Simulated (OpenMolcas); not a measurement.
# Er³⁺ among point charges: CASSCF levels and susceptibility, part 2 of 2

Aim: the splitting of the states of Er³⁺ in the field of 6 point charges, its lowest levels with spin-orbit coupling and its magnetic susceptibility.

OpenMolcas 26.06; ANO-RCC-VDZP, DKH2, active space 11 electrons in 7 orbitals (4f), orbitals: highest spin of each parity. Surroundings: 6 point charges of -0.5 e arranged as a trigonal prism (D3h), 3.32 Å from the ion, with a polar angle of 48.1° against the regular 49.1°. Earlier steps stand in the parts before.

## (5) State interaction with spin-orbit coupling

File a.inp:

```
&RASSI
NrOfJobIphs=2 30 73
1 2 3 4 5 6 7 8 9 10 11 12 13 14 15 16 17 18 19 20 21 22 23 24 25 26 27
28 29 30
1 2 3 4 5 6 7 8 9 10 11 12 13 14 15 16 17 18 19 20 21 22 23 24 25 26 27
28 29 30 31 32 33 34 35 36 37 38 39 40 41 42 43 44 45 46 47 48 49 50 51
52 53 54 55 56 57 58 59 60 61 62 63 64 65 66 67 68 69 70 71 72 73
IphNames
JOB001
JOB002
EJob
SpinOrbit
DIPRint=1.0
SOCoupling=1000.0
Subsets=2
Property=9
'ANGMOM' 1 'ANGMOM' 2 'ANGMOM' 3 'MLTPL  1' 1 'MLTPL  1' 2 'MLTPL  1' 3
'AMFI' 1 'AMFI' 2 'AMFI' 3
SOProperty=3
'ANGMOM' 1 'ANGMOM' 2 'ANGMOM' 3
```

The log of the run:

```text
SPIN-FREE ENERGIES:
  (Shifted by EMIN (a.u.) =     -13074.3812476156)

 SF State       Relative EMIN(au)   Rel lowest level(eV)    D:o, cm**(-1)      L_eff

     1             0.0000000000        0.0000000000              0.0000         6.0
     2             0.0000118642        0.0003228410              2.6039         6.0
     3             0.0000118642        0.0003228410              2.6039         6.0
     4             0.0000460342        0.0012526536             10.1033         6.0
     5             0.0000460342        0.0012526536             10.1033         6.0
     6             0.0000968240        0.0026347158             21.2504         6.0
     7             0.0000996031        0.0027103376             21.8603         6.0
     8             0.0001609418        0.0043794492             35.3226         6.0
     9             0.0001609418        0.0043794492             35.3226         6.0
    10             0.0002233115        0.0060766158             49.0112         6.0
    11             0.0002233115        0.0060766158             49.0112         6.0
    12             0.0002705192        0.0073612025             59.3721         6.0
    13             0.0002705211        0.0073612535             59.3725         6.0
    31             0.0813451034        2.2135130290          17853.1866         5.0
    32             0.0813451034        2.2135130290          17853.1866         5.0
    33             0.0813697802        2.2141845166          17858.6025         5.0
    34             0.0813697802        2.2141845166          17858.6025         5.0
    35             0.0813933903        2.2148269806          17863.7843         5.0
    36             0.0813936439        2.2148338834          17863.8400         5.0
    37             0.0814129150        2.2153582742          17868.0695         5.0
    38             0.0814129150        2.2153582742          17868.0695         5.0
    39             0.0814255301        2.2157015502          17870.8382         5.0
    40             0.0814255301        2.2157015502          17870.8382         5.0
    41             0.0814298976        2.2158203948          17871.7968         5.0
    14             0.0826370328        2.2486682174          18136.7323         3.0
    15             0.0826385386        2.2487091930          18137.0628         3.0
    16             0.0828358353        2.2540779082          18180.3644         0.0
    17             0.0828589520        2.2547069459          18185.4379         3.0
    18             0.0828589520        2.2547069459          18185.4379         3.0
    19             0.0829424533        2.2569791320          18203.7644         3.0
    20             0.0829424533        2.2569791320          18203.7644         3.0
    21             0.0829620539        2.2575124915          18208.0662         3.0
    42             0.1081869348        2.9439164705          23744.2876         4.0
    43             0.1081869348        2.9439164705          23744.2876         4.0
    44             0.1083097399        2.9472581661          23771.2402         4.0
    45             0.1083098379        2.9472608324          23771.2617         4.0
    46             0.1084113240        2.9500224106          23793.5354         4.0
    47             0.1084113240        2.9500224106          23793.5354         4.0
    48             0.1084775133        2.9518235127          23808.0622         4.0
    49             0.1084775133        2.9518235127          23808.0622         4.0
Eigenvalues of complex Hamiltonian:
   -----------------------------------
  (Shifted by EMIN (a.u.) =     -13074.3812476156)

 SO State       Relative EMIN(au)   Rel lowest level(eV)    D:o, cm**(-1)     J-value

     1            -0.0370650022        0.0000000000              0.0000         7.5
     2            -0.0370650022        0.0000000000              0.0000         7.5
     3            -0.0370499266        0.0004102257              3.3087         7.4
     4            -0.0370499266        0.0004102257              3.3087         7.4
     5            -0.0370208610        0.0012011427              9.6879         7.1
     6            -0.0370208610        0.0012011427              9.6879         7.1
     7            -0.0369799148        0.0023153446             18.6745         6.7
     8            -0.0369799148        0.0023153446             18.6745         6.7
     9            -0.0369305490        0.0036586576             29.5091         6.1
    10            -0.0369305490        0.0036586576             29.5091         6.1
    11            -0.0368772825        0.0051081128             41.1997         5.3
    12            -0.0368772825        0.0051081128             41.1997         5.3
    13            -0.0368260699        0.0065016786             52.4396         4.2
    14            -0.0368260699        0.0065016786             52.4396         4.2
    15            -0.0367843400        0.0076372071             61.5982         2.3
    16            -0.0367843400        0.0076372071             61.5982         2.3
    17            -0.0067329054        0.8253784006           6657.1258         6.5
    18            -0.0067329054        0.8253784006           6657.1258         6.5
    19            -0.0067160899        0.8258359741           6660.8163         6.3
    20            -0.0067160899        0.8258359741           6660.8163         6.3
    21            -0.0066838566        0.8267130856           6667.8907         6.0
    22            -0.0066838566        0.8267130856           6667.8907         6.0
    23            -0.0066390302        0.8279328739           6677.7290         5.6
    24            -0.0066390302        0.8279328739           6677.7290         5.6
    25            -0.0065859762        0.8293765475           6689.3730         4.9
    26            -0.0065859762        0.8293765475           6689.3730         4.9
    27            -0.0065306529        0.8308819727           6701.5151         3.8
    28            -0.0065306529        0.8308819727           6701.5151         3.8
    29            -0.0064807381        0.8322402213           6712.4701         2.1
    30            -0.0064807381        0.8322402213           6712.4701         2.1
    31             0.0118469670        1.3309624855          10734.9364         5.5
    32             0.0118469670        1.3309624855          10734.9364         5.5
    33             0.0118641409        1.3314298109          10738.7056         5.3
    34             0.0118641409        1.3314298109          10738.7056         5.3
    35             0.0118967147        1.3323161880          10745.8548         5.0
    36             0.0118967147        1.3323161880          10745.8548         5.0
    37             0.0119411246        1.3335246427          10755.6016         4.4
    38             0.0119411246        1.3335246427          10755.6016         4.4
    39             0.0119919767        1.3349084008          10766.7624         3.5
    40             0.0119919767        1.3349084008          10766.7624         3.5
    41             0.0120420571        1.3362711558          10777.7537         1.9
Weights of the five most important spin-orbit-free states for each spin-orbit state.

 SO State  Total energy (au)           Spin-free states, spin, and weights
 -------------------------------------------------------------------------------------------------------
    1        -0.037065       1 1.5  0.4207    2 1.5  0.2404    3 1.5  0.2404    4 1.5  0.0375    5 1.5  0.0375
    2        -0.037065       1 1.5  0.4207    2 1.5  0.2404    3 1.5  0.2404    4 1.5  0.0375    5 1.5  0.0375
    3        -0.037050       3 1.5  0.2318    2 1.5  0.2318    1 1.5  0.1807    4 1.5  0.1447    5 1.5  0.1447
    4        -0.037050       3 1.5  0.2318    2 1.5  0.2318    1 1.5  0.1807    4 1.5  0.1447    5 1.5  0.1447
    5        -0.037021       5 1.5  0.2414    4 1.5  0.2414    3 1.5  0.1291    2 1.5  0.1291    6 1.5  0.1144
    6        -0.037021       5 1.5  0.2414    4 1.5  0.2414    3 1.5  0.1291    2 1.5  0.1291    6 1.5  0.1144
    7        -0.036980       7 1.5  0.2431    6 1.5  0.2285    5 1.5  0.1775    4 1.5  0.1775    8 1.5  0.0706
    8        -0.036980       7 1.5  0.2431    6 1.5  0.2285    5 1.5  0.1775    4 1.5  0.1775    8 1.5  0.0706
    9        -0.036931       7 1.5  0.2376    6 1.5  0.2357    9 1.5  0.2121    8 1.5  0.2121   10 1.5  0.0385
   10        -0.036931       7 1.5  0.2376    6 1.5  0.2357    9 1.5  0.2121    8 1.5  0.2121   10 1.5  0.0385
   11        -0.036877       9 1.5  0.3073    8 1.5  0.3073   11 1.5  0.1670   10 1.5  0.1670   12 1.5  0.0139
   12        -0.036877       9 1.5  0.3073    8 1.5  0.3073   11 1.5  0.1670   10 1.5  0.1670   12 1.5  0.0139
```

These steps: 47 s of run time, 1 thread of Intel Xeon Platinum 8488C (Sapphire Rapids), shared host.

Spin-free states, with their symmetry labels:

```csv
state,degeneracy,E (cm-1),free-ion L (%)
4A1,1,0,I (100)
4E,2,3,I (100)
4E,2,10,I (100)
4A2,1,21,I (100)
4A1,1,22,I (100)
4E,2,35,I (100)
4E,2,49,I (100)
quartet,2,59,I (100)
2E,2,17853,H (100)
2E,2,17859,H (100)
doublet,2,17864,H (100)
2E,2,17868,H (100)
2E,2,17871,H (100)
2A2,1,17872,H (100)
quartet,2,18137,F (100)
4A1,1,18180,S (100)
4E,2,18185,F (100)
4E,2,18204,F (100)
4A2,1,18208,F (100)
2E,2,23744,G (100)
doublet,2,23771,G (100)
2E,2,23794,G (100)
2E,2,23808,G (100)
2A1,1,23813,G (100)
```

With spin-orbit coupling:

```json
{"E (cm-1)": "0.0", "Degeneracy": "2", "Label": "E1/2", "2S+1": "4", "J": "7.50", "abs mJ (%)": "1/2 (100)", "g": "1.20 9.58 9.58"}
{"E (cm-1)": "3.3", "Degeneracy": "2", "Label": "E3/2", "2S+1": "4", "J": "7.50", "abs mJ (%)": "3/2 (100)", "g": "0.00 0.00 3.59"}
{"E (cm-1)": "9.7", "Degeneracy": "2", "Label": "E1/2", "2S+1": "4", "J": "7.50", "abs mJ (%)": "5/2 (100)", "g": "0.41 0.41 5.98"}
{"E (cm-1)": "18.7", "Degeneracy": "2", "Label": "E1/2", "2S+1": "4", "J": "7.50", "abs mJ (%)": "7/2 (100)", "g": "0.41 0.41 8.38"}
{"E (cm-1)": "29.5", "Degeneracy": "2", "Label": "E3/2", "2S+1": "4", "J": "7.50", "abs mJ (%)": "9/2 (100)", "g": "0.00 0.00 10.78"}
{"E (cm-1)": "41.2", "Degeneracy": "2", "Label": "E1/2", "2S+1": "4", "J": "7.50", "abs mJ (%)": "11/2 (100)", "g": "0.00 0.00 13.17"}
{"E (cm-1)": "52.4", "Degeneracy": "2", "Label": "E1/2", "2S+1": "4", "J": "7.50", "abs mJ (%)": "13/2 (100)", "g": "0.00 0.00 15.57"}
{"E (cm-1)": "61.6", "Degeneracy": "2", "Label": "E3/2", "2S+1": "4", "J": "7.50", "abs mJ (%)": "15/2 (100)", "g": "0.00 0.00 17.96"}
{"E (cm-1)": "6657", "Degeneracy": "2", "Label": "E1/2", "2S+1": "4", "J": "6.50", "abs mJ (%)": "1/2 (100)", "g": "1.11 7.75 7.75"}
{"E (cm-1)": "6661", "Degeneracy": "2", "Label": "E3/2", "2S+1": "4", "J": "6.50", "abs mJ (%)": "3/2 (100)", "g": "0.00 0.00 3.32"}
{"E (cm-1)": "6668", "Degeneracy": "2", "Label": "E1/2", "2S+1": "4", "J": "6.50", "abs mJ (%)": "5/2 (100)", "g": "0.11 0.11 5.54"}
{"E (cm-1)": "6678", "Degeneracy": "2", "Label": "E1/2", "2S+1": "4", "J": "6.50", "abs mJ (%)": "7/2 (100)", "g": "0.11 0.11 7.75"}
{"E (cm-1)": "6689", "Degeneracy": "2", "Label": "E3/2", "2S+1": "4", "J": "6.50", "abs mJ (%)": "9/2 (100)", "g": "0.00 0.00 9.96"}
{"E (cm-1)": "6702", "Degeneracy": "2", "Label": "E1/2", "2S+1": "4", "J": "6.50", "abs mJ (%)": "11/2 (100)", "g": "0.00 0.00 12.18"}
{"E (cm-1)": "6712", "Degeneracy": "2", "Label": "E1/2", "2S+1": "4", "J": "6.50", "abs mJ (%)": "13/2 (100)", "g": "0.00 0.00 14.39"}
{"E (cm-1)": "10735", "Degeneracy": "2", "Label": "E1/2", "2S+1": "4", "J": "5.50", "abs mJ (%)": "1/2 (100)", "g": "0.98 5.88 5.88"}
{"E (cm-1)": "10739", "Degeneracy": "2", "Label": "E3/2", "2S+1": "4", "J": "5.50", "abs mJ (%)": "3/2 (100)", "g": "0.00 0.00 2.94"}
{"E (cm-1)": "10746", "Degeneracy": "2", "Label": "E1/2", "2S+1": "4", "J": "5.50", "abs mJ (%)": "5/2 (100)", "g": "0.04 0.04 4.90"}
{"E (cm-1)": "10756", "Degeneracy": "2", "Label": "E1/2", "2S+1": "4", "J": "5.50", "abs mJ (%)": "7/2 (100)", "g": "0.04 0.04 6.86"}
{"E (cm-1)": "10767", "Degeneracy": "2", "Label": "E3/2", "2S+1": "4", "J": "5.50", "abs mJ (%)": "9/2 (100)", "g": "0.00 0.00 8.82"}
{"E (cm-1)": "10778", "Degeneracy": "2", "Label": "E1/2", "2S+1": "4", "J": "5.50", "abs mJ (%)": "11/2 (100)", "g": "0.00 0.00 10.78"}
{"E (cm-1)": "13486", "Degeneracy": "2", "Label": "E1/2", "2S+1": "4", "J": "4.50", "abs mJ (%)": "1/2 (100)", "g": "0.79 3.96 3.96"}
{"E (cm-1)": "13491", "Degeneracy": "2", "Label": "E3/2", "2S+1": "4", "J": "4.50", "abs mJ (%)": "3/2 (100)", "g": "0.00 0.00 2.37"}
{"E (cm-1)": "13499", "Degeneracy": "2", "Label": "E1/2", "2S+1": "4", "J": "4.50", "abs mJ (%)": "5/2 (100)", "g": "0.11 0.11 3.96"}
```

The table of states holds 24 of 57 computed; the rest, higher up, is left out. Labels of spin-orbit levels are those of the rotation subgroup (D3 for D3h). Principal g values are given for doublets only; a zero marks a field direction without first-order Zeeman splitting.

Powder χT (cm³ K/mol): 9.46 at 2 K, 10.63 at 5 K, 11.06 at 10 K, 11.28 at 20 K, 11.40 at 50 K, 11.42 at 100 K, 11.43 at 150 K, 11.43 at 200 K, 11.43 at 250 K, 11.44 at 300 K.

Stevens parameters of the J = 15/2 multiplet, 62 cm⁻¹ wide (cm⁻¹): B20 = 3.761e-01, B40 = -2.996e-04, B60 = -3.667e-08, B66 = 1.841e-06.

## (6) Summary of results

This closing draws on all 2 parts.

| quantity | value |
| --- | --- |
| method | CASSCF |
| spin-free ground state | 4A1, 1-fold in its orbital part |
| first state of the same spin within the active space | 4E at 2.6 cm⁻¹ |
| lowest level | 2-fold E1/2, g = 1.20, 9.58, 9.58 |
| next level | 3.3 cm⁻¹ |
| χT at 300 K | 11.44 cm³ K/mol |
| effective moment at 300 K | 9.56 μB |

What this shows: The spin-free ground state (4A1) comes to 100 % from free-ion I terms and keeps the highest spin of the shell. The doublets rest on orbitals optimised for another spin in at least one step, which raises them against the optimised states. Not all states of the active space went into the spin-orbit step. High states of lower spin are left out of the spin-orbit mixing, and CASSCF puts spin-flip levels too high. This is an electrostatic model: the charges have no orbitals.
